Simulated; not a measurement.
**Ga3Pt5: one candidate structure**

Aim: relax Ga3Pt5 from this start, structure reported for this formula (Cmmm, No. 65), and see where it ends.

Method: DFT PBE, scalar-relativistic, plane waves, PAW.

## (1) The starting structure

Symmetry: Cmmm, No. 65, orthorhombic system. The conventional cell has a = 7.440 Å, b = 8.031 Å, c = 3.948 Å, α = 90.00°, β = 90.00°, γ = 90.00°. Around Ga (site symmetry m2m) lie 10 Pt at 2.61 to 2.87 Å and 2 Ga at 2.82 Å. Ga (site symmetry mmm) has 8 Pt at 2.59 to 2.74 Å and 4 Ga at 2.82 Å as nearest neighbours. Around Pt (site symmetry 2/m) lie 6 Ga at 2.71 to 2.74 Å and 6 Pt at 2.74 to 2.82 Å. Around Pt (site symmetry mmm) lie 8 Pt at 2.74 to 2.84 Å and 4 Ga at 2.82 Å. Around Pt (site symmetry 2mm) lie 6 Ga at 2.59 to 2.87 Å and 6 Pt at 2.82 to 2.84 Å.

Structure file:

```
CELL_PARAMETERS angstrom
3.72000 -4.01550 0.00000
3.72000 4.01550 0.00000
0.00000 0.00000 3.94800
ATOMIC_POSITIONS crystal
Ga 0.75000 0.25000 0.50000
Ga 0.25000 0.75000 0.50000
Ga 0.00000 0.00000 0.00000
Pt 0.00000 0.50000 0.00000
Pt 0.50000 0.00000 0.00000
Pt 0.50000 0.50000 0.00000
Pt 0.22500 0.22500 0.50000
Pt 0.77500 0.77500 0.50000
```

## (2) Probe: one point at the start

Input file input.yaml:

```yaml
crystal:
  lattice:
    - [3.72, -4.0155, 0.0]
    - [3.72, 4.0155, 0.0]
    - [0.0, 0.0, 3.948]
  atoms:
    - { symbol: Ga, position: [0.75, 0.25, 0.5] }
    - { symbol: Ga, position: [0.25, 0.75, 0.5] }
    - { symbol: Ga, position: [0.0, 0.0, 0.0] }
    - { symbol: Pt, position: [0.0, 0.5, 0.0] }
    - { symbol: Pt, position: [0.5, 0.0, 0.0] }
    - { symbol: Pt, position: [0.5, 0.5, 0.0] }
    - { symbol: Pt, position: [0.225, 0.225, 0.5] }
    - { symbol: Pt, position: [0.775, 0.775, 0.5] }
basis:
  ecutwfc: 420
kpoints:
  mp_grid: { grid: [4, 4, 4] }
hamiltonian:
  xc: pbe
scf:
  occupations: { method: gaussian, width: 0.1 }
  lower_state_search: "off"
output:
  forces: true
  stress: true
  eigenvalues: true
```

Run with:

```sh
> dft run input.yaml --threads 1 --pin off --max-ram 2560MiB --backend cpu --events-out ev --progress --plain --runs-dir out
```

The log of the run, cut to the lines that bear on the results:

```text
[...]
SCF converged after 7 iterations
Free energy (F): -73968.062692 eV
[...]
E sigma→0 (E₀):  -73968.057845 eV
Entropy (-TS):   -0.009694 eV (-1.212 meV/atom)
Fermi energy:    20.501485 eV
[...]
--- Forces (eV/Å), atoms counted from 1 ---
  atom   1  Ga     0.00000000     1.37270458     0.00000000
  atom   2  Ga     0.00000000    -1.37270458     0.00000000
  atom   3  Ga     0.00000000     0.00000000     0.00000000
  atom   4  Pt     0.00000000     0.00000000     0.00000000
  atom   5  Pt     0.00000000     0.00000000     0.00000000
  atom   6  Pt     0.00000000     0.00000000     0.00000000
  atom   7  Pt     0.07173128     0.00000000     0.00000000
  atom   8  Pt    -0.07173128     0.00000000     0.00000000
[...]
--- Stress (GPa, compression-positive) ---
        8.797066       0.000000       0.000000
        0.000000       7.873234       0.000000
        0.000000       0.000000       5.488027
  P = ⅓ Tr σ = 7.3861 GPa (73.861 kbar)
--- Band table (eV; the first three rows and the last of 21) ---
[...]
```

Run time: 12 s. Hardware: 1 thread of Arm Neoverse V1, shared host; peak memory 0.45 GiB.

Read-out: pressure 7.4 GPa, largest force 1.37 eV/Å, gap on this mesh none (metal). With stress or forces this large, a rough relaxation on a coarse mesh goes ahead of the careful one.

[end of part 1 of 4]
